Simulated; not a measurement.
# SrTiO3: relaxing cell and atoms and phonons, part 2 of 2

Aim: for SrTiO3, 2 runs in a chain (relaxing cell and atoms and phonons).

DFT PBE, scalar-relativistic, plane waves, PAW. Earlier steps stand in the parts before.

**3. Phonons**

It takes the final geometry of step 2.

Input file input.yaml:

```yaml
crystal:
  lattice:
    - [3.9364045444, 0.0, 0.0]
    - [0.0, 3.9364045444, 0.0]
    - [0.0, 0.0, 3.9364045444]
  atoms:
    - { symbol: Sr, position: [0.0, 0.0, 0.0] }
    - { symbol: Ti, position: [0.5, 0.5, 0.5] }
    - { symbol: O, position: [0.0, 0.5, 0.5] }
    - { symbol: O, position: [0.5, 0.0, 0.5] }
    - { symbol: O, position: [0.5, 0.5, 0.0] }
scf:
  occupations: { method: fixed }
output:
  eigenvalues: true
hamiltonian:
  xc: pbe
phonons:
  method: dfpt
  eigenvectors: true
  dielectric: true
  rigid_motions: translations
kpoints:
  mp_grid: { grid: [8, 8, 8] }
```

Run with:

```bash
$ dft run input.yaml --threads 8 --pin off --max-ram 10240MiB --backend cpu --events-out ev --progress --plain --runs-dir out
```

Log:

```text
Warning: RAYON_NUM_THREADS=8 ignored (pool sized by the plan → 8); use --threads N
Engine: dft, aarch64-unknown-linux-gnu
Pseudopotentials: kind: paw
Pseudopotential: Sr, paw, valence charge 10, recommended cutoff 420 eV (normal), Sr.paw
Pseudopotential: Ti, paw, valence charge 12, recommended cutoff 420 eV (normal), Ti.paw
Pseudopotential: O, paw, valence charge 6, recommended cutoff 420 eV (normal), O.paw
Functional definition: PBE
  parameter kappa = 0.804
  parameter beta = 0.06672455060314922
  exchange = pbe_x(kappa = kappa, mu = beta*pi^2/3)
  correlation = pbe_c(beta = beta)
Crystal: 5 atoms, lattice volume = 60.996 Å³
Basis set: ecut = 420 eV, 1213 PW (Γ), exchange–correlation on 54×54×54 points (8 copies of the dense FFT grid, shifted against one another)
Bands: 25, of which v1, the nominal top of the filled ones, is band 20 counted from 1 (19 counted from 0)
Symmetry: 48 space group operations
k-points: 170 of 512 (irreducible under 2 space group operations, time reversal used)
Non-local potential: Sr, projectors of the file, l = 0: 3, l = 1: 2, l = 2: 2
Non-local potential: Ti, projectors of the file, l = 0: 3, l = 1: 2, l = 2: 3, l = 3: 1
Non-local potential: O, projectors of the file, l = 0: 2, l = 1: 2, l = 2: 1
PAW form: soft (Blöchl's): semilocal exchange-correlation on the pseudo side does not see the compensation charge
PAW one-centre angular grid: Sr, 110 points (default); XC on 64 Gauss nodes
PAW one-centre angular grid: Ti, 590 points (default); XC on 64 Gauss nodes
PAW one-centre angular grid: O, 110 points (default); XC on 64 Gauss nodes
Initial density: superposition of atomic densities (neutral atoms: chi_scale 0, normalization atom), corrected by the library's trained network
Initial wavefunctions: pseudopotential atomic-orbital guess
Functional: x = pbe(κ = 0.804, μ = 0.2195149727645171), c = pbe(β = 0.06672455060314922)
SCF iter   1: F=—  HF=-7754.485321 eV  |F-HF|=—  |Δ(HF+E_count)|=         —  Δρ=1.98e-3  dr2=1.43e-3  ethr=1.77e-3  ⟨swp⟩=4.7  Hψ=18138  notcnv=0  defer=374
preconditioner: auto → Resta (q_TF=auto, 2.543 Å⁻¹)  ε∞=5.6  [insulator: Δε(μ)=1.822 eV  Ē_g=12.084 eV  n_scr=18 (ndim 8)  ℏωp=26.0 eV  f_vac=0.000  ε∞_Penn≈5.6]
SCF iter   2: F=—  HF=-7754.487389 eV  |F-HF|=—  |Δ(HF+E_count)|=   2.07e-3  Δρ=1.11e-3  dr2=4.14e-4  ethr=3.56e-6  ⟨swp⟩=3.3  Hψ=10724  notcnv=0  defer=490
SCF iter   3: F=—  HF=-7754.487411 eV  |F-HF|=—  |Δ(HF+E_count)|=   2.21e-5  Δρ=5.48e-4  dr2=3.85e-5  ethr=1.03e-6  ⟨swp⟩=2.0  Hψ=5970  notcnv=0  defer=490
SCF iter   4: F=—  HF=-7754.487477 eV  |F-HF|=—  |Δ(HF+E_count)|=   6.66e-5  Δρ=1.48e-4  dr2=3.08e-6  ethr=9.63e-8  ⟨swp⟩=2.7  Hψ=7287  notcnv=0  defer=318
SCF iter   5: F=—  HF=-7754.487484 eV  |F-HF|=—  |Δ(HF+E_count)|=   6.59e-6  Δρ=1.76e-5  dr2=1.08e-7  ethr=7.71e-9  ⟨swp⟩=2.4  Hψ=6499  notcnv=0  defer=198
SCF iter   6: F=—  HF=-7754.487484 eV  |F-HF|=—  |Δ(HF+E_count)|=   1.55e-7  Δρ=4.61e-6  dr2=1.06e-8  ethr=2.69e-10  ⟨swp⟩=2.5  Hψ=7524  notcnv=0  defer=198
SCF iter   7: F=—  HF=-7754.487484 eV  |F-HF|=—  |Δ(HF+E_count)|=   9.90e-9  Δρ=9.32e-7  dr2=5.39e-10  ethr=2.65e-11  ⟨swp⟩=2.0  Hψ=6485  notcnv=0  defer=198
SCF iter   8: F=-7754.487484 eV  HF=-7754.487484 eV  |F-HF|=1.55e-11  |Δ(HF+E_count)|=  7.63e-10  Δρ=2.25e-7  dr2=4.77e-11  ethr=1.00e-12  ⟨swp⟩=14.2  Hψ=29949  notcnv=0
SCF 1 converged in 8 iterations: F = -7754.487484 eV  dr2 = 4.77e-11
DFPT response loops at Γ: preconditioner auto → none (the input reference at scf.mixing.eps_inf says where Resta's filter doesn't serve); β = 0.50; Broyden in place of MSR1
── the response to a field inside a basis, on 8×8×8 k-points: an SCF that follows is theirs, and a resumed run solves both again ──
Bands: 21, of which v1, the nominal top of the filled ones, is band 20 counted from 1 (19 counted from 0)
k-points: 20 of 512
Initial density: handed on by an earlier stage of this run
Initial wavefunctions: pseudopotential atomic-orbital guess (no wavefunctions were taken with the density)
Eigensolver: Dense (20 Hₖ)
SCF iter   1: F=—  HF=-7754.482665 eV  |F-HF|=—  |Δ(HF+E_count)|=         —  Δρ=4.69e-4  dr2=2.44e-5  ethr=1.00e-1
preconditioner: auto → Resta (q_TF=auto, 2.543 Å⁻¹)  ε∞=7.0  [insulator: Δε(μ)=2.041 eV  Ē_g=10.674 eV  n_scr=18 (ndim 8)  ℏωp=26.0 eV  f_vac=0.000  ε∞_Penn≈7.0]
SCF iter   2: F=—  HF=-7754.482669 eV  |F-HF|=—  |Δ(HF+E_count)|=   4.42e-6  Δρ=2.19e-4  dr2=1.19e-5  ethr=6.10e-8
SCF iter   3: F=—  HF=-7754.482671 eV  |F-HF|=—  |Δ(HF+E_count)|=   1.89e-6  Δρ=1.15e-4  dr2=2.26e-6  ethr=2.98e-8
SCF iter   4: F=—  HF=-7754.482671 eV  |F-HF|=—  |Δ(HF+E_count)|=   3.85e-7  Δρ=1.70e-5  dr2=1.06e-7  ethr=5.65e-9
SCF iter   5: F=-7754.482671 eV  HF=-7754.482671 eV  |F-HF|=6.04e-9  |Δ(HF+E_count)|=   2.69e-9  Δρ=3.37e-6  dr2=1.16e-8  ethr=2.65e-10
SCF 1 converged in 5 iterations: F = -7754.482671 eV  dr2 = 1.16e-8
DFPT response loops at Γ: mixed as the last ones told, above
SCF converged after 8 iterations
Free energy (F): -7754.487484 eV
Harris-Foulkes:  -7754.487484 eV  (|F-HF|=1.55e-11)
Internal energy: -7754.487484 eV  (E = F + TS)
E sigma→0 (E₀):  -7754.487484 eV
Fermi energy:    9.659343 eV
--- Per-component energies (eV) ---
  E_band       = -218.253710
  E_kinetic    = 1045.755412
  E_local      = -2414.589319  (includes V_loc(G=0)·N_el)
  E_nonlocal   = 347.835369
  E_hartree    = 844.073274
  E_xc         = -495.951955
  E_vxc        = -571.539029  (∫ρ·V_xc dr)
  E_paw        = -4213.382241  (= ΣΔE_a)
  E_vpaw       = -313.870322  (= ΣTr[D̂ρ^β])
  E_aug_tail   = 0.007474  (compensation charges beyond the density's cutoff)
  E_ewald      = -2868.235498
  E_smearing   = -0.000000  (= −TS)
  E_closure    = -0.000000  (closes the sum)
  Σ components = -7754.487484   (vs F -7754.487484, Δ=0.00e0)
--- Band table (eV; the first three rows and the last of 170) ---
  k-point 0: bands = ["-46.8333", "-23.1295", "-23.0785", "-23.0785", "-23.0785", "-7.6713", "-6.7085", "-6.7085", "-5.1171", "-5.1171", "-5.1171", "6.8674", "6.8674", "6.8674", "8.5275", "8.5275", "8.5275", "9.3008", "9.3008", "9.3008", "11.5012", "11.5012", "11.5012", "13.8374", "13.8374"]
  k-point 1: bands = ["-46.8331", "-23.1511", "-23.0781", "-23.0781", "-23.0631", "-7.6755", "-6.7158", "-6.7032", "-5.1108", "-5.1108", "-5.0175", "6.6697", "6.8600", "6.8600", "8.3320", "8.3320", "8.3977", "8.8399", "9.2059", "9.2059", "11.5230", "11.8368", "11.8368", "13.8396", "14.2899"]
  k-point 2: bands = ["-46.8327", "-23.1874", "-23.0771", "-23.0771", "-23.0414", "-7.7314", "-6.6903", "-6.6478", "-5.0956", "-5.0956", "-4.8096", "6.1738", "6.8486", "6.8486", "7.9085", "7.9085", "8.0208", "8.1125", "9.0668", "9.0668", "11.5768", "12.5155", "12.5155", "13.8435", "15.1035"]
  k-point 169: bands = ["-46.8300", "-23.1357", "-23.1357", "-23.1357", "-23.0753", "-6.3860", "-6.3860", "-6.3860", "-5.3591", "-5.3591", "-5.3591", "5.0882", "5.5862", "5.5862", "6.0059", "6.0059", "6.0059", "9.6593", "9.6593", "9.6593", "13.9973", "13.9973", "13.9973", "16.5429", "16.5429"]
--- Phonons (Γ-DFPT): 4 representative perturbations + reference, on 170 of 512 k-points (Σ response iterations 14) ---
  k mesh reduced under 2 symmetry operations, with k and −k counted as one. Each operation leaves every solved perturbation unchanged. A smaller set is not considered because the run solves the response to a homogeneous field
  ASR residual: 2.124e-4 → 0.000e0 eV/Å²; symmetrization residual: 9.127e-6 eV/Å²
  ASR residual per site (eV/Å²): 1.11e-4 2.12e-4 4.72e-5 4.72e-5 4.72e-5
  Γ frequencies (cm⁻¹): -139.60 -139.60 -139.60 0.00 0.00 0.00 143.85 143.85 143.85 233.24 233.24 233.24 509.22 509.22 509.22
  ε∞ (high-frequency dielectric tensor):
        6.286829    -0.000000     0.000000
       -0.000000     6.286829     0.000000
        0.000000     0.000000     6.286829
  softest optical mode at Γ: -139.60 cm⁻¹; the repairs (sum rule, projections) moved no ω² at Γ by more than (1.88 cm⁻¹)²
  Born effective charges Z* (e; rows j = field, columns β = displacement):
    site 0:
         2.54884    0.00000    0.00000
        -0.00000    2.54884    0.00000
         0.00000    0.00000    2.54884
    site 1:
         7.33138   -0.00000    0.00000
        -0.00000    7.33138    0.00000
         0.00000    0.00000    7.33138
    site 2:
        -5.83963   -0.00000    0.00000
         0.00000   -2.02030    0.00000
         0.00000    0.00000   -2.02030
    site 3:
        -2.02030    0.00000    0.00000
         0.00000   -5.83963   -0.00000
         0.00000    0.00000   -2.02030
    site 4:
        -2.02030    0.00000    0.00000
        -0.00000   -2.02030    0.00000
         0.00000    0.00000   -5.83963
  Z* charge neutrality: 3.918e-3 e pre-enforcement
  solved inside a basis spanned on kpoints, on 8×8×8 k-points, its susceptibility summed on 12×12×12: ε∞ is read to err by 1.9e-2, Z* by 3.0e-2 e (field_mesh: kpoints solves on kpoints); Z* is corrected for what the basis lacks
  optical modes at Γ without the LO–TO term, one row a degenerate level:
      ω (cm⁻¹)  modes    IR ((D/Å)²/amu)
       -139.60      3           233.1181
        143.85      3             0.4695
        233.24      3             0.0000
        509.22      3            32.0997
  optical modes at Γ + LO–TO along q̂ = [1.0000, 0.0000, 0.0000]:
      ω (cm⁻¹)  modes    IR ((D/Å)²/amu)
       -139.60      2           155.4121
        143.53      1             0.0017
        143.85      2             0.3130
        233.24      3             0.0000
        445.93      1             7.0850
        509.22      2            21.3998
        730.51      1            81.4758
  optical modes at Γ + LO–TO along q̂ = [0.0000, 1.0000, 0.0000]:
      ω (cm⁻¹)  modes    IR ((D/Å)²/amu)
       -139.60      2           155.4121
        143.53      1             0.0017
        143.85      2             0.3130
        233.24      3             0.0000
        445.93      1             7.0850
        509.22      2            21.3998
        730.51      1            81.4758
  optical modes at Γ + LO–TO along q̂ = [0.0000, 0.0000, 1.0000]:
      ω (cm⁻¹)  modes    IR ((D/Å)²/amu)
       -139.60      2           155.4121
        143.53      1             0.0017
        143.85      2             0.3130
        233.24      3             0.0000
        445.93      1             7.0850
        509.22      2            21.3998
        730.51      1            81.4758
```

Run time: 59 s. Hardware: 8 threads of Arm Neoverse N1, shared host; peak memory 1.3 GiB.

Optical levels at the zone centre, without the three acoustic modes and without the macroscopic field of LO modes (i: imaginary):

| cm⁻¹ | meV | modes | IR intensity ((D/Å)²/amu) |
| --- | --- | --- | --- |
| 140i | 17.3i | 3 | 233.12 |
| 144 | 17.8 | 3 | 0.47 |
| 233 | 28.9 | 3 | 0.00 |
| 509 | 63.1 | 3 | 32.10 |

Displacements in the most unstable mode (140i cm⁻¹), eigenvector over the root of the mass, scaled so that the longest move is 1. It is one member of a degenerate level, so its direction within the level is arbitrary.

| atom | x | y | z |
| --- | --- | --- | --- |
| Sr1 | -0.01 | 0.11 | -0.09 |
| Ti2 | -0.03 | 0.54 | -0.44 |
| O3 | 0.04 | -0.71 | 0.58 |
| O4 | 0.04 | -0.82 | 0.58 |
| O5 | 0.04 | -0.71 | 0.66 |

Displacements in the highest mode (509 cm⁻¹), eigenvector over the root of the mass, scaled so that the longest move is 1. It is one member of a degenerate level, so its direction within the level is arbitrary.

| atom | x | y | z |
| --- | --- | --- | --- |
| Sr1 | 0.00 | 0.00 | 0.02 |
| Ti2 | 0.00 | -0.01 | -0.05 |
| O3 | 0.00 | 0.09 | 0.52 |
| O4 | 0.00 | -0.17 | 0.52 |
| O5 | 0.00 | 0.09 | -1.00 |

Born effective charges (e), diagonal parts, one row a distinct site:

```
atom   Z*xx   Z*yy   Z*zz   mean
 Sr1   2.55   2.55   2.55   2.55
 Ti2   7.33   7.33   7.33   7.33
  O3  -5.84  -2.02  -2.02  -3.29
```

**4. Summary of results**

What follows sums up all 2 parts.

| step | volume (Å³/atom) | pressure (GPa) | energy (eV) | gap on the mesh (eV) | time |
| --- | --- | --- | --- | --- | --- |
| 2 | 12.20 | 0.0 | -7754.487 | 1.84 | 6.8 s |

| quantity | value |
| --- | --- |
| relaxed cell, step 2 | a = 3.936 Å, b = 3.936 Å, c = 3.936 Å, α = 90.00°, β = 90.00°, γ = 90.00° |
| optical modes at Γ (without the LO field) | 140i to 509 cm⁻¹ |
| ε∞, principal values | 6.29 |
| mean Born charges | Sr +2.55, Ti +7.33, O -3.29 e |

**Reading.** 3 of the 12 optical modes at Γ are imaginary, down to 140i cm⁻¹: the structure is a saddle point and would distort without enlarging its cell. ε∞ is 6.29; with unstable modes no static constant is defined. A measured lattice constant a of SrTiO3 is 3.9052 Å (300 K; ceramic; “Glass-like thermal conductivity in SrTiO3 thermoelectrics induced by A-site vacancies”, 2014, arxiv:1411.0410); the calculated 3.936 Å misses it by +0.8 %. 2 values of this kind are on record (3.9036 to 3.9052 Å); this one was drawn at random, those with a stated uncertainty first. That is the cell relaxed with PBE, without thermal expansion or zero-point motion.

These are semilocal Kohn-Sham gaps, which aren't the measured quantity. Such gaps usually fall short of the measured ones.
